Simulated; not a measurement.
**CH₄F₂MoO₂S: reading failed and doubtful runs**

3 inputs were typed for CH₄F₂MoO₂S. Each is run as it stands; the log then has to tell whether the result can be used.

Program: an electronic-structure code, Gaussian basis. Level of theory: the settings change from run to run. These are calculated values, not measurements.

**1. The relaxed structure**

An earlier PBE0-D4 in a triple-zeta def2 set relaxation fixed the geometry. Mo takes a core potential in def2 sets; no spin-orbit term is included.

SMILES `C[O][Mo]([OH])([F])([F])=[S]`, 11 atoms, charge 0, spin multiplicity 1.

Atoms are counted from 1 here; the program's logs count them from 0.

Bond lengths: C1–O2 1.400 Å, C1–H8 1.094 Å, C1–H9 1.096 Å, C1–H10 1.092 Å, O2–Mo3 1.850 Å, Mo3–O4 1.862 Å, Mo3–F5 1.874 Å, Mo3–F6 1.851 Å, Mo3–S7 2.083 Å, O4–H11 0.962 Å. Angles: O2–C1–H8 109.6°, O2–C1–H9 109.5°, O2–C1–H10 109.0°, H8–C1–H9 109.1°, H8–C1–H10 109.7°, H9–C1–H10 109.9°, C1–O2–Mo3 133.9°, O2–Mo3–O4 89.2°, O2–Mo3–F5 83.6°, O2–Mo3–F6 150.8°, O2–Mo3–S7 101.9°, O4–Mo3–F5 145.6°, O4–Mo3–F6 87.2°, O4–Mo3–S7 109.1°, F5–Mo3–F6 83.2°, F5–Mo3–S7 105.3°, F6–Mo3–S7 106.6°, Mo3–O4–H11 122.3°.

As a file:

```mol
CH4F2MoO2S
  3D, bonds by distance, orders not assigned

 11 10  0  0  0  0  0  0  0  0999 V2000
    0.9057   -1.3865   -0.8056 C   0  0
   -0.0636   -0.7447   -0.0259 O   0  0
   -0.4693    1.0276    0.3150 Mo  0  0
   -1.8215    0.4694    1.4671 O   0  0
    0.0357    1.2694   -1.4730 F   0  0
   -1.4874    2.5418    0.0017 F   0  0
    1.1758    1.6370    1.4379 S   0  0
    0.9952   -0.8787   -1.7709 H   0  0
    1.8722   -1.3510   -0.2908 H   0  0
    0.6057   -2.4244   -0.9622 H   0  0
   -1.6831   -0.2167    2.1273 H   0  0
  1  2  8  0
  2  3  8  0
  3  4  8  0
  3  5  8  0
  3  6  8  0
  3  7  8  0
  1  8  8  0
  1  9  8  0
  1 10  8  0
  4 11  8  0
M  END
```

**2. Input 1**

Contents of in.yaml:

```yaml
crystal:
  periodic: [false, false, false]
  atoms:
    - {symbol: C, position_ang: [0.918134, -1.347410, -0.631596]}
    - {symbol: O, position_ang: [-0.114978, -0.705659, 0.029319]}
    - {symbol: Mo, position_ang: [-0.478069, 1.082292, 0.275360]}
    - {symbol: O, position_ang: [-1.842128, 0.535721, 1.389523]}
    - {symbol: F, position_ang: [0.190691, 1.216149, -1.325415]}
    - {symbol: F, position_ang: [-1.686094, 2.613550, 0.049350]}
    - {symbol: S, position_ang: [0.956362, 1.728444, 1.729314]}
    - {symbol: H, position_ang: [0.976935, -0.938123, -1.811106]}
    - {symbol: H, position_ang: [1.640283, -1.253742, -0.123171]}
    - {symbol: H, position_ang: [0.503534, -2.217388, -0.861020]}
    - {symbol: H, position_ang: [-1.821609, -0.333147, 2.157897]}
basis:
  gaussian: {orbitals: def2-SVP, fitting: {mean_field: def2-universal-jkfit}}
magnetization: {spin_polarized: true, initial_magnetization: 6}
hamiltonian: {xc: {name: SVWN5}}
```

Launch:

```sh
dft run in.yaml --threads 4 --pin off --events-out ev --progress --plain --max-ram 11315MiB
```

Standard output:

```text
Functional definition: SVWN5
  name "SVWN5"
  cite "Dirac, Proc. Camb. Phil. Soc. 26, 376 (1930) doi:10.1017/S0305004100016108"
  cite "Slater, Phys. Rev. 81, 385 (1951) doi:10.1103/PhysRev.81.385"
  cite "Vosko, Wilk & Nusair, Can. J. Phys. 58, 1200 (1980) doi:10.1139/p80-159"
  exchange = slater_x
  correlation = vwn5_c
838 factors; integrals over basis functions are off by at most 3.1e-1 eV
mean field evaluation 1: about -23161.3961 eV, gradient 7.0e1 eV
mean field evaluation 2: about -22742.6189 eV, gradient 2.9e2 eV
mean field evaluation 4: about -23155.5647 eV, gradient 7.8e1 eV
mean field evaluation 8: about -23187.3777 eV, gradient 6.4e0 eV
mean field evaluation 16: about -23187.6788 eV, gradient 1.7e-5 eV
mean field evaluation 32: about -23182.3690 eV, gradient 2.4e1 eV
mean field evaluation 64: about -23185.8835 eV, gradient 4.9e0 eV
mean field evaluation 96: about -23187.5141 eV, gradient 6.7e-1 eV
mean field -23187.67884028 eV, -852.1314802072 hartree, gradient 1.7e-5 eV, S^2 12.004882; 10 other end points of the search recorded, 0 dependent functions left out
reference -23187.67890353 eV, -852.1314825313 hartree; 40, 34 occupied and 99, 105 virtual orbitals, 838 factors
Total energy: -23187.67890353 eV, -852.1314825313 hartree
```

Wall time 3.9 s (4 threads of Intel Xeon 6975P-C, shared host); peak memory 0.61 GiB.

Diagnosis: The run converged, but a converged run isn't a right one. The spin is set far too high for this molecule. Its coordinates are also moved off the relaxed structure (shortest distance 0.89 Å, against 0.96 Å), and have to be restored too. It asks for 6 unpaired electrons; the ground state has 0. Its energy belongs to an excited spin state, not the ground state. To mend it, set initial_magnetization back to that of the ground state.

**3. Input 2**

Contents of in.yaml:

```yaml
crystal:
  periodic: [false, false, false]
  atoms:
    - {symbol: C, position_ang: [0.909642, -1.338833, -0.846812]}
    - {symbol: O, position_ang: [-0.039612, -0.742283, 0.026015]}
    - {symbol: Mo, position_ang: [-0.447405, 1.042864, 0.346881]}
    - {symbol: O, position_ang: [-1.855274, 0.404313, 1.467338]}
    - {symbol: F, position_ang: [-0.009987, 1.292270, -1.464672]}
    - {symbol: F, position_ang: [-1.466194, 2.533056, -0.061526]}
    - {symbol: S, position_ang: [1.190040, 1.722680, 1.395633]}
    - {symbol: H, position_ang: [0.976270, -0.874603, -1.764280]}
    - {symbol: H, position_ang: [1.828703, -1.283180, -0.328695]}
    - {symbol: H, position_ang: [0.589986, -2.435685, -0.990179]}
    - {symbol: H, position_ang: [-1.637543, -0.250558, 2.120596]}
basis:
  gaussian: {orbitals: def2-TZVPD}
total_charge: 4
hamiltonian: {xc: {name: wB97}}
output: {forces: true}
```

Launched as before.

Standard output, cut to the lines that bear on the results:

```text
Functional definition: wB97
  name "wB97"
  cite "Chai & Head-Gordon, J. Chem. Phys. 128, 084106 (2008) doi:10.1063/1.2834918"
  cite "Becke, J. Chem. Phys. 107, 8554 (1997) doi:10.1063/1.475007"
[...]
  # The coefficients of nought are those of the uniform gas.
[...]
      + integral(e_c_pw_opposite_spin*poly(b97_u_opposite, 1, cos1, cos2, cos3, cos4))
1741 factors; their error is unknown
665 factors; integrals over basis functions are off by at most 3.8e-5 eV
[...]
mean field -23248.70210303 eV, -854.3740437502 hartree, gradient 3.1e-5 eV, S^2 0.000000; 4 other end points of the search recorded, 0 dependent functions left out
[...]
reference -23248.70208405 eV, -854.3740430524 hartree; 35, 35 occupied and 284, 284 virtual orbitals, 1741 factors
Total energy: -23248.70208405 eV, -854.3740430524 hartree
Atom 0 at     0.909642    -1.338833    -0.846812 Å, force    -6.745736     3.332242     0.565694 eV/Å
Atom 1 at    -0.039612    -0.742283     0.026015 Å, force     5.762731    -5.034933    -2.683204 eV/Å
Atom 2 at    -0.447405     1.042864     0.346881 Å, force   -11.797830     5.778409    -6.564311 eV/Å
Atom 3 at    -1.855274     0.404313     1.467338 Å, force     1.776594     2.518718    -2.335636 eV/Å
Atom 4 at    -0.009987     1.292270    -1.464672 Å, force     0.200110    -0.908785     2.744510 eV/Å
Atom 5 at    -1.466194     2.533056    -0.061526 Å, force     1.985773    -2.441791     1.446924 eV/Å
Atom 6 at     1.190040     1.722680     1.395633 Å, force     5.647782     2.968887     3.923379 eV/Å
Atom 7 at     0.976270    -0.874603    -1.764280 Å, force    -0.424998     1.398980    -2.912619 eV/Å
Atom 8 at     1.828703    -1.283180    -0.328695 Å, force     3.471308    -2.234824     3.071555 eV/Å
Atom 9 at     0.589986    -2.435685    -0.990179 Å, force     0.577625    -2.858727     0.551064 eV/Å
Atom 10 at    -1.637543    -0.250558     2.120596 Å, force    -0.453359    -2.518175     2.192645 eV/Å
Dipole moment:     1.891683    -2.378720     0.547482 e Å
```

Wall time 26 s (4 threads of Intel Xeon 6975P-C, shared host); peak memory 1.8 GiB.

Diagnosis: The run converged, but a converged run isn't a right one. The charge is far from anything that the molecule holds. Its coordinates are also moved off the relaxed structure (shortest distance 0.95 Å, against 0.96 Å), and have to be restored too. It asks for charge +4; the species has 0. Its energy belongs to another ion. Cure: type the charge that the molecule really has.

**4. Input 3**

Contents of in.yaml:

```yaml
crystal:
  periodic: [false, false, false]
  atoms:
    - {symbol: C, position_ang: [0.633992, -0.831899, -0.563900]}
    - {symbol: O, position_ang: [-0.038176, -0.446818, -0.015518]}
    - {symbol: Mo, position_ang: [-0.328503, 0.616533, 0.220507]}
    - {symbol: O, position_ang: [-1.092884, 0.281627, 1.026949]}
    - {symbol: F, position_ang: [0.021426, 0.761638, -1.031109]}
    - {symbol: F, position_ang: [-0.892422, 1.525063, 0.001016]}
    - {symbol: S, position_ang: [0.823070, 1.145891, 0.862727]}
    - {symbol: H, position_ang: [0.696635, -0.615064, -1.239608]}
    - {symbol: H, position_ang: [1.310551, -0.810597, -0.174480]}
    - {symbol: H, position_ang: [0.363423, -1.454637, -0.577299]}
    - {symbol: H, position_ang: [-1.178157, -0.151718, 1.276397]}
basis:
  gaussian: {orbitals: ANO-RCC-VTZP}
hamiltonian: {xc: {name: rPW86-PBE}}
output: {forces: true}
```

Same command.

Standard output, cut to the lines that bear on the results:

```text
Functional definition: rPW86-PBE
  name "rPW86-PBE"
  cite "Murray, Lee & Langreth, J. Chem. Theory Comput. 5, 2754 (2009) doi:10.1021/ct900365q"
  cite "Perdew, Burke & Ernzerhof, Phys. Rev. Lett. 77, 3865 (1996) doi:10.1103/PhysRevLett.77.3865"
  parent pbe
[...]
2236 factors; their error is unknown
[...]
mean field -131539.62784224 eV, -4833.9921624401 hartree, gradient 1.9e-5 eV, S^2 0.000000; 1 other end points of the search recorded, 0 dependent functions left out
[...]
reference -131539.62796758 eV, -4833.9921670465 hartree; 51, 51 occupied and 257, 257 virtual orbitals, 2236 factors
Total energy: -131539.62796758 eV, -4833.9921670465 hartree
Relativity: scalar
Atom 0 at     0.633992    -0.831899    -0.563900 Å, force    43.151083    -8.106111   -11.907323 eV/Å
Atom 1 at    -0.038176    -0.446818    -0.015518 Å, force   -10.763272  -102.715093     8.246546 eV/Å
Atom 2 at    -0.328503     0.616533     0.220507 Å, force    51.783618    -7.437484    23.312899 eV/Å
Atom 3 at    -1.092884     0.281627     1.026949 Å, force   -63.730623    90.986854    17.250204 eV/Å
Atom 4 at     0.021426     0.761638    -1.031109 Å, force    18.747587    13.370921   -89.373779 eV/Å
Atom 5 at    -0.892422     1.525063     0.001016 Å, force  -100.266399   156.062807   -40.130940 eV/Å
Atom 6 at     0.823070     1.145891     0.862727 Å, force    76.478179    33.249315    45.732170 eV/Å
Atom 7 at     0.696635    -0.615064    -1.239608 Å, force     4.887670    11.327221   -39.541417 eV/Å
Atom 8 at     1.310551    -0.810597    -0.174480 Å, force    25.150218    -1.263610    10.842977 eV/Å
Atom 9 at     0.363423    -1.454637    -0.577299 Å, force   -15.569917   -51.402208    -3.910085 eV/Å
Atom 10 at    -1.178157    -0.151718     1.276397 Å, force   -29.868145  -134.072613    79.478748 eV/Å
Dipole moment:    -0.869057    -0.080349    -0.439645 e Å
```

It took 18 s on 4 threads of Intel Xeon 6975P-C, shared host; peak memory 1.1 GiB.

Diagnosis: The run converged, but a converged run isn't a right one. The geometry is squeezed well below its size. The shortest distance is 0.51 Å (O4–H11), against 0.96 Å in the relaxed molecule. Its energy is no property of the relaxed molecule. Fix: use the relaxed coordinates.

**5. How the tries ended**

```tsv
input	level	ended	cause	time
1	SVWN5/def2-SVP	converged	the spin is set far too high for this molecule	3.9 s
2	wB97/def2-TZVPD	converged	the charge is far from anything that the molecule holds	26 s
3	rPW86-PBE/ANO-RCC-VTZP	converged	the geometry is squeezed well below its size	18 s
```

3 converged. The dangerous case is the input that converges on a wrong geometry, charge, spin, basis or grid: often only a look at the input shows it.
